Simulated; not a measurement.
# CoReO4: magnetic order and moments

This session on CoReO4 sets out to make a base run at the listed cell, then find which magnetic order is lowest.

Method: DFT PBE, scalar-relativistic, plane waves, PAW for the base; runs at other levels say so in their headings and inputs.

**1. Starting point**

Symmetry: Cmmm, No. 65, orthorhombic system. The conventional cell has a = 6.347 Å, b = 6.653 Å, c = 2.869 Å, α = 90.00°, β = 90.00°, γ = 90.00°. Co (site symmetry mmm) has 6 O at 1.92 to 1.93 Å in its first shell of neighbours. Re (site symmetry mmm) is surrounded by 6 O at 1.89 to 2.00 Å. O (site symmetry m2m) is surrounded by 1 Co at 1.93 Å and 2 Re at 2.00 Å. O (site symmetry 2mm) is surrounded by 1 Re at 1.89 Å and 2 Co at 1.92 Å.

As a file:

```cif
data_structure
_symmetry_space_group_name_H-M 'Cmmm'
_symmetry_Int_Tables_number 65
_cell_length_a 6.3469
_cell_length_b 6.6534
_cell_length_c 2.8687
_cell_angle_alpha 90.000
_cell_angle_beta 90.000
_cell_angle_gamma 90.000
_cell_volume 121.14
loop_
_atom_site_label
_atom_site_type_symbol
_atom_site_symmetry_multiplicity
_atom_site_Wyckoff_symbol
_atom_site_fract_x
_atom_site_fract_y
_atom_site_fract_z
_atom_site_occupancy
Co1 Co 2 a 0.00000 0.00000 0.00000 1
Re1 Re 2 c 0.50000 0.00000 0.50000 1
O1 O 4 i 0.50000 0.78990 0.00000 1
O2 O 4 h 0.20227 0.00000 0.50000 1
```

Source of the structure: the Materials Project (structure only). It is taken as it stands there.

**2. A first look at the start**

input.yaml

```yaml
crystal:
  lattice:
    - [3.173443, -3.326694, 0.0]
    - [3.173443, 3.326694, 0.0]
    - [0.0, 0.0, 2.868665]
  atoms:
    - { symbol: Co, position: [0.0, 0.0, 0.0], spin: 3.0 }
    - { symbol: Re, position: [0.5, 0.5, 0.5] }
    - { symbol: O, position: [0.710104, 0.289896, 0.0] }
    - { symbol: O, position: [0.202269, 0.202269, 0.5] }
    - { symbol: O, position: [0.289896, 0.710104, 0.0] }
    - { symbol: O, position: [0.797731, 0.797731, 0.5] }
basis:
  ecutwfc: 420
kpoints:
  mp_grid: { grid: [4, 4, 6] }
hamiltonian:
  xc: pbe
scf:
  occupations: { method: gaussian, width: 0.1 }
output:
  forces: true
  stress: true
  eigenvalues: true
  populations: true
magnetization:
  spin_polarized: true
```

On the command line:

```sh
$ dft run input.yaml --threads 1 --pin off --max-ram 2560MiB --backend cpu --events-out ev --progress --plain --runs-dir out
```

The program printed, shortened:

```text
Warning: RAYON_NUM_THREADS=1 ignored (pool sized by the plan → 1); use --threads N
[...]
Pseudopotentials: kind: paw
Pseudopotential: Co, paw, valence charge 17, recommended cutoff 420 eV (normal), Co.paw
Pseudopotential: Re, paw, valence charge 15, recommended cutoff 420 eV (normal), Re.paw
Pseudopotential: O, paw, valence charge 6, recommended cutoff 420 eV (normal), O.paw
Functional definition: PBE
[...]
Crystal: 6 atoms, lattice volume = 60.569 Å³
Basis set: ecut = 420 eV, 1177 PW (Γ), exchange–correlation on 64×64×40 points (8 copies of the dense FFT grid, shifted against one another)
Bands: 36, of which v1, the nominal top of the filled ones, is band 28 counted from 1 (27 counted from 0)
Symmetry: 8 space group operations
Space group: Cmmm (ITA 65), of the structure as read, at distance tolerance 3.9e-5 Å
Magnetic group: BNS 65.481 (UNI 579), of the structure as read, at distance tolerance 3.9e-5 Å
k-points: 28 of 96
[...]
Starting moments: Σ|m| = 3 μB on 1 of 6 sites
[...]
SCF iter   1: F=—  HF=-18260.641295 eV  |F-HF|=—  |Δ(HF+E_count)|=         —  Δρ=1.59e-1 (↑3.48e-2 ↓1.59e-1)  dr2=1.58e1  dr2_m=3.76e0  M=1.536 μB ∫|m|=1.629 μB  β_m=0.30  ethr=3.10e-3  ⟨swp⟩=5.4  Hψ=7472  notcnv=0
[...]
spin=Collinear: Kerker preconditioning applied to the charge; magnetization (m = ρ↑ − ρ↓) channel mixes plain (no charge-response kernel on spin).
[...]
SCF converged after 16 iterations
Magnetization: 0.2542 μB (28.1271 up, 27.8729 down)
Absolute magnetization: 0.2680 μB (∫|ρ↑−ρ↓|, with the PAW one-centre terms)
Spin contamination: 0.0008 ħ² per cell (⟨S²⟩ above its minimum at these occupations)
Per-site moments (μB) at R_I (Å): [(0.11776623847965335, 0.7940380071812385), (0.05265692161332826, 0.7794866952122249), (0.013888843953490167, 0.7956261091547999), (-0.00206486025323566, 0.7794866952122249), (0.013888843953490118, 0.7956261091547999), (-0.0020648602532356117, 0.779486695212225)]
Free energy (F): -18262.021813 eV
[...]
E sigma→0 (E₀):  -18262.013172 eV
Entropy (-TS):   -0.017283 eV (-2.880 meV/atom)
Fermi energy:    12.474654 eV
[...]
--- Forces (eV/Å), atoms counted from 1 ---
  atom   1  Co     0.00000000     0.00000000     0.00000000
  atom   2  Re     0.00000000     0.00000000     0.00000000
  atom   3  O      0.00000000     0.24175832     0.00000000
  atom   4  O      0.01354872     0.00000000     0.00000000
  atom   5  O      0.00000000    -0.24175832     0.00000000
  atom   6  O     -0.01354872     0.00000000     0.00000000
[...]
--- Stress (GPa, compression-positive) ---
       -3.519231       0.000000       0.000000
        0.000000      -4.641048       0.000000
        0.000000       0.000000      -3.741374
  P = ⅓ Tr σ = -3.9672 GPa (-39.672 kbar)
--- Band table (eV; the first three rows and the last of 56) ---
[...]
--- Löwdin populations: 6 sites ---
  site symbol       q [e]    m [muB]
     0     Co     15.9097     0.1217
     1     Re     13.3940     0.0985
     2      O      6.6187     0.0178
     3      O      6.6139    -0.0021
     4      O      6.6187     0.0178
     5      O      6.6139    -0.0021
  spilling = 0.004128 (of n_electrons = 56.000000)
```

It took 10 s on 1 thread of INTEL XEON PLATINUM 8581C at 2.10GHz (Emerald Rapids), shared host; peak memory 0.48 GiB.

Site by site:

```csv
atom,moment in the atom's sphere (μB),Löwdin electrons
Co1,0.12,15.91
Re2,0.05,13.39
O3,0.01,6.62
O4,0.00,6.61
O5,0.01,6.62
O6,0.00,6.61
```

The Löwdin counts miss 0.23 of the 56 electrons, which the atomic orbitals do not span, so they are no charges.

The probe gives pressure -4.0 GPa, largest force 0.24 eV/Å, gap on this mesh none (metal). The gap decides the next run's mesh: 8×8×12 points.

**3. Base run on a denser mesh**

input.yaml, as its differences from that of step 2:

```diff
@@ -6,3 +6,3 @@
   atoms:
-    - { symbol: Co, position: [0.0, 0.0, 0.0], spin: 3.0 }
+    - { symbol: Co, position: [0.0, 0.0, 0.0], spin: 0.13 }
     - { symbol: Re, position: [0.5, 0.5, 0.5] }
@@ -15,3 +15,3 @@
 kpoints:
-  mp_grid: { grid: [4, 4, 6] }
+  mp_grid: { grid: [8, 8, 12] }
 hamiltonian:
```

On the command line:

```sh
$ dft run input.yaml --threads 1 --pin off --max-ram 2560MiB --backend cpu --events-out ev --progress --plain --runs-dir out
```

The program printed, shortened:

```text
Warning: RAYON_NUM_THREADS=1 ignored (pool sized by the plan → 1); use --threads N
[...]
[... 5 set-up lines as earlier in the session ...]
[...]
Crystal: 6 atoms, lattice volume = 60.569 Å³
Basis set: ecut = 420 eV, 1177 PW (Γ), exchange–correlation on 64×64×40 points (8 copies of the dense FFT grid, shifted against one another)
Bands: 35, of which v1, the nominal top of the filled ones, is band 28 counted from 1 (27 counted from 0)
[... 2 set-up lines as earlier in the session ...]
Magnetic group: BNS 65.481 (UNI 579), of the structure as read, at distance tolerance 3.9e-5 Å
k-points: 147 of 768
[...]
Starting moments: Σ|m| = 0.13 μB on 1 of 6 sites
[...]
WARN: the starting moments were not kept: the SCF closed with an absolute magnetisation of 1.2e-5 μB, where they sum to 0.13 μB in size (1 site). That is at most 0.1 of that sum. Measured as dr2_m measures the in/out step, that magnetisation stands 9.4e-11 eV from none, at or under the [...]
Free energy (F): -18262.038005 eV
[...]
E sigma→0 (E₀):  -18262.033683 eV
Entropy (-TS):   -0.008644 eV (-1.441 meV/atom)
Fermi energy:    12.567065 eV
[...]
--- Forces (eV/Å), atoms counted from 1 ---
  atom   1  Co    -0.00000000     0.00000000     0.00000000
  atom   2  Re     0.00000000     0.00000000     0.00000000
  atom   3  O      0.00000000     0.18730902     0.00000000
  atom   4  O      0.01511875     0.00000000     0.00000000
  atom   5  O      0.00000000    -0.18730902     0.00000000
  atom   6  O     -0.01511875     0.00000000     0.00000000
[...]
--- Stress (GPa, compression-positive) ---
       -3.798806       0.000000       0.000000
        0.000000      -4.370279       0.000000
        0.000000       0.000000      -4.316132
  P = ⅓ Tr σ = -4.1617 GPa (-41.617 kbar)
--- Band table (eV; the first three rows and the last of 294) ---
[...]
--- Löwdin populations: 6 sites ---
  site symbol       q [e]    m [muB]
     0     Co     15.9113    -0.0000
     1     Re     13.3931    -0.0000
     2      O      6.6200    -0.0000
     3      O      6.6121     0.0000
     4      O      6.6200    -0.0000
     5      O      6.6121     0.0000
  spilling = 0.004132 (of n_electrons = 56.000000)
```

Run time: 36 s. Hardware: 1 thread of INTEL XEON PLATINUM 8581C at 2.10GHz (Emerald Rapids), shared host; peak memory 0.73 GiB.

By site:

```csv
atom,Löwdin electrons
Co1,15.91
Re2,13.39
O3,6.62
O4,6.61
O5,6.62
O6,6.61
```

The Löwdin counts miss 0.23 of the 56 electrons, which the atomic orbitals do not span, so they are no charges.

Read-out: -3043.6723 eV/atom at zero smearing, pressure -4.16 GPa, largest force 0.187 eV/Å and no gap on the mesh. The moments have vanished. The log warns that the starting moments were lost.

**4. Magnetic start: no spin polarisation**

input.yaml, as its differences from that of step 3:

```diff
@@ -6,3 +6,3 @@
   atoms:
-    - { symbol: Co, position: [0.0, 0.0, 0.0], spin: 0.13 }
+    - { symbol: Co, position: [0.0, 0.0, 0.0] }
     - { symbol: Re, position: [0.5, 0.5, 0.5] }
@@ -20,2 +20,3 @@
   occupations: { method: gaussian, width: 0.1 }
+  lower_state_search: "off"
 output:
@@ -24,4 +25 @@
   eigenvalues: true
-  populations: true
-magnetization:
-  spin_polarized: true
```

On the command line:

```sh
$ dft run input.yaml --threads 1 --pin off --max-ram 2560MiB --backend cpu --events-out ev --progress --plain --runs-dir out
```

The program printed, shortened:

```text
Warning: RAYON_NUM_THREADS=1 ignored (pool sized by the plan → 1); use --threads N
[...]
[... 5 set-up lines as earlier in the session ...]
[...]
Crystal: 6 atoms, lattice volume = 60.569 Å³
Basis set: ecut = 420 eV, 1177 PW (Γ), exchange–correlation on 64×64×40 points (8 copies of the dense FFT grid, shifted against one another)
Bands: 34, of which v1, the nominal top of the filled ones, is band 28 counted from 1 (27 counted from 0)
[... 2 set-up lines as earlier in the session ...]
k-points: 147 of 768
[...]
SCF iter   7: F=-18262.038005 eV  HF=-18262.038005 eV  |F-HF|=3.94e-8  |Δ(HF+E_count)|=   9.29e-8  Δρ=1.70e-5  dr2=5.94e-8  ethr=1.79e-10  ⟨swp⟩=7.5  Hψ=22080  notcnv=0
[...]
SCF converged after 7 iterations
Free energy (F): -18262.038005 eV
[...]
E sigma→0 (E₀):  -18262.033683 eV
Entropy (-TS):   -0.008644 eV (-1.441 meV/atom)
Fermi energy:    12.567111 eV
[...]
--- Forces (eV/Å), atoms counted from 1 ---
  atom   1  Co    -0.00000000     0.00000000     0.00000000
  atom   2  Re     0.00000000     0.00000000     0.00000000
  atom   3  O      0.00000000     0.18721297     0.00000000
  atom   4  O      0.01508660     0.00000000     0.00000000
  atom   5  O      0.00000000    -0.18721297     0.00000000
  atom   6  O     -0.01508660     0.00000000     0.00000000
[...]
--- Stress (GPa, compression-positive) ---
       -3.798465       0.000000       0.000000
        0.000000      -4.370558       0.000000
        0.000000       0.000000      -4.316550
  P = ⅓ Tr σ = -4.1619 GPa (-41.619 kbar)
--- Band table (eV; the first three rows and the last of 147) ---
[...]
```

Wall time 9.3 s (1 thread of INTEL XEON PLATINUM 8581C at 2.10GHz (Emerald Rapids), shared host); peak memory 0.56 GiB.

This run gives -3043.6723 eV/atom at zero smearing, pressure -4.16 GPa, largest force 0.187 eV/Å and no gap on the mesh.

**5. Magnetic start: large parallel starting moments**

input.yaml, as its differences from that of step 4:

```diff
@@ -6,3 +6,3 @@
   atoms:
-    - { symbol: Co, position: [0.0, 0.0, 0.0] }
+    - { symbol: Co, position: [0.0, 0.0, 0.0], spin: 4.5 }
     - { symbol: Re, position: [0.5, 0.5, 0.5] }
@@ -25 +25,4 @@
   eigenvalues: true
+  populations: true
+magnetization:
+  spin_polarized: true
```

On the command line:

```sh
$ dft run input.yaml --threads 1 --pin off --max-ram 2560MiB --backend cpu --events-out ev --progress --plain --runs-dir out
```

The program printed, shortened:

```text
Warning: RAYON_NUM_THREADS=1 ignored (pool sized by the plan → 1); use --threads N
[...]
[... 5 set-up lines as earlier in the session ...]
[...]
Crystal: 6 atoms, lattice volume = 60.569 Å³
Basis set: ecut = 420 eV, 1177 PW (Γ), exchange–correlation on 64×64×40 points (8 copies of the dense FFT grid, shifted against one another)
Bands: 37, of which v1, the nominal top of the filled ones, is band 28 counted from 1 (27 counted from 0)
[... 2 set-up lines as earlier in the session ...]
Magnetic group: BNS 65.481 (UNI 579), of the structure as read, at distance tolerance 3.9e-5 Å
k-points: 147 of 768
[...]
Starting moments: Σ|m| = 4.5 μB on 1 of 6 sites
[...]
WARN: the starting moments were not kept: the SCF closed with an absolute magnetisation of 1.2e-5 μB, where they sum to 4.5 μB in size (1 site). That is at most 0.1 of that sum. Measured as dr2_m measures the in/out step, that magnetisation stands 4.1e-11 eV from none, at or under the [...]
Free energy (F): -18262.038005 eV
[...]
E sigma→0 (E₀):  -18262.033683 eV
Entropy (-TS):   -0.008644 eV (-1.441 meV/atom)
Fermi energy:    12.567068 eV
[...]
--- Forces (eV/Å), atoms counted from 1 ---
  atom   1  Co     0.00000000     0.00000000     0.00000000
  atom   2  Re    -0.00000000     0.00000000     0.00000000
  atom   3  O      0.00000000     0.18731835     0.00000000
  atom   4  O      0.01511867     0.00000000     0.00000000
  atom   5  O      0.00000000    -0.18731835     0.00000000
  atom   6  O     -0.01511867     0.00000000     0.00000000
[...]
--- Stress (GPa, compression-positive) ---
       -3.798720       0.000000       0.000000
        0.000000      -4.370046       0.000000
        0.000000       0.000000      -4.315967
  P = ⅓ Tr σ = -4.1616 GPa (-41.616 kbar)
--- Band table (eV; the first three rows and the last of 294) ---
[...]
--- Löwdin populations: 6 sites ---
  site symbol       q [e]    m [muB]
     0     Co     15.9113    -0.0000
     1     Re     13.3931     0.0000
     2      O      6.6200     0.0000
     3      O      6.6121    -0.0000
     4      O      6.6200     0.0000
     5      O      6.6121    -0.0000
  spilling = 0.004132 (of n_electrons = 56.000000)
```

Run time: 62 s. Hardware: 1 thread of INTEL XEON PLATINUM 8581C at 2.10GHz (Emerald Rapids), shared host; peak memory 0.74 GiB.

This run gives -3043.6723 eV/atom at zero smearing, pressure -4.16 GPa, largest force 0.187 eV/Å and no gap on the mesh. The moments have vanished. The log warns that the starting moments were lost.

**6. Which state is lowest**

All runs keep the base geometry. Energies are extrapolated to zero smearing. Site moments are spin moments in atom-centred spheres that scale with the neighbour distance.

```csv
start,ends,energy above the lowest (meV/atom),site moments (μB),gap on the mesh (eV),pressure (GPa),CPU time
no spin,non-magnetic (imposed),0.00,none,metal,-4.2,9.3 s
large parallel starting moments,non-magnetic,0.00,none over 0.05,metal,-4.2,62 s
```

**7. Magnetic start with U = 1 eV: large parallel starting moments**

input.yaml, as its differences from that of step 5:

```diff
@@ -18,5 +18,5 @@
   xc: pbe
+  hubbard: { sites: [{ species: Co, l: d, u_eff: 1.0 }] }
 scf:
-  occupations: { method: gaussian, width: 0.1 }
-  lower_state_search: "off"
+  occupations: { method: gaussian, width: 0.05 }
 output:
```

On the command line:

```sh
$ dft run input.yaml --threads 1 --pin off --max-ram 2560MiB --backend cpu --events-out ev --progress --plain --runs-dir out
```

The program printed, shortened:

```text
Warning: where an SCF of this run starts from atoms to list the orders of its open shells, Co (site 0, from 0) starts with 3.00 μB on its 3d shell, in the place of the 4.50 μB that the deck gives it: its open shells can hold no more by Hund's first rule. To start from spheres of the given [...]
Warning: RAYON_NUM_THREADS=1 ignored (pool sized by the plan → 1); use --threads N
Co: projections on atomic orbitals take those of the free atom [Ne] 3s2 3p6 3d7 4s2, of charge +0.00 (hamiltonian.pseudopotentials.projection_atoms); the dataset's partial waves leave at most 1.4e-6 of an orbital's norm unspanned inside its sphere
Re: projections on atomic orbitals take those of the free atom [Kr 4d10 4f14] 5s2 5p6 5d5 6s2, of charge +0.00 (hamiltonian.pseudopotentials.projection_atoms); the dataset's partial waves leave at most 7.1e-5 of an orbital's norm unspanned inside its sphere
O: projections on atomic orbitals take those of the free atom [He] 2s2 2p4, of charge +0.00 (hamiltonian.pseudopotentials.projection_atoms); the dataset's partial waves leave at most 1.9e-8 of an orbital's norm unspanned inside its sphere
[...]
[... 1 set-up line as earlier in the session ...]
[...]
WARN: the starting moments were not kept: the SCF closed with an absolute magnetisation of 3.6e-6 μB, where they sum to 4.5 μB in size (1 site). That is at most 0.1 of that sum. Measured as dr2_m measures the in/out step, that magnetisation stands 7.6e-12 eV from none, at or under the [...]
Free energy (F): -18261.417442 eV
[...]
E sigma→0 (E₀):  -18261.416481 eV
Entropy (-TS):   -0.001922 eV (-0.320 meV/atom)
Fermi energy:    12.584525 eV
[...]
--- Forces (eV/Å), atoms counted from 1 ---
  atom   1  Co     0.00000000     0.00000000     0.00000000
  atom   2  Re    -0.00000000     0.00000000     0.00000000
  atom   3  O      0.00000000     0.24788597     0.00000000
  atom   4  O      0.13623161     0.00000000     0.00000000
  atom   5  O      0.00000000    -0.24788597     0.00000000
  atom   6  O     -0.13623161     0.00000000     0.00000000
[...]
--- Stress (GPa, compression-positive) ---
       -3.993473       0.000000       0.000000
        0.000000      -4.121556       0.000000
        0.000000       0.000000      -3.920172
  P = ⅓ Tr σ = -4.0117 GPa (-40.117 kbar)
--- Band table (eV; the first three rows and the last of 294) ---
[...]
Occupation matrices written to <dir>
--- Löwdin populations: 6 sites ---
  site symbol       q [e]    m [muB]
     0     Co     15.9127    -0.0000
     1     Re     13.3856     0.0000
     2      O      6.6205     0.0000
     3      O      6.6146    -0.0000
     4      O      6.6205     0.0000
     5      O      6.6146    -0.0000
  spilling = 0.004133 (of n_electrons = 56.000000)
```

Run time: 5.2 min. Hardware: 1 thread of INTEL XEON PLATINUM 8581C at 2.10GHz (Emerald Rapids), shared host; peak memory 1.8 GiB.

Result: -3043.5694 eV/atom at zero smearing, pressure -4.01 GPa, largest force 0.248 eV/Å and no gap on the mesh. The moments have vanished. The log warns that the count of filled bands differs between k-points; that the starting moments were lost.

**8. Summary of results**

```
                                     quantity                                                           value
                                     base run  pressure -4.2 GPa, largest force 0.19 eV/Å, no gap on the mesh
                               magnetic state                       non-magnetic from all starts in the table
large parallel starting moments with U = 1 eV             pressure -4.0 GPa, no gap on the mesh, moments lost
```

All starts in the table end without moments: as far as tried, the cell is non-magnetic at this level. Spin-orbit coupling is left out for Re. A spin-polarised run here lost its starting moments, which speaks against magnetism, though one start doesn't rule it out.
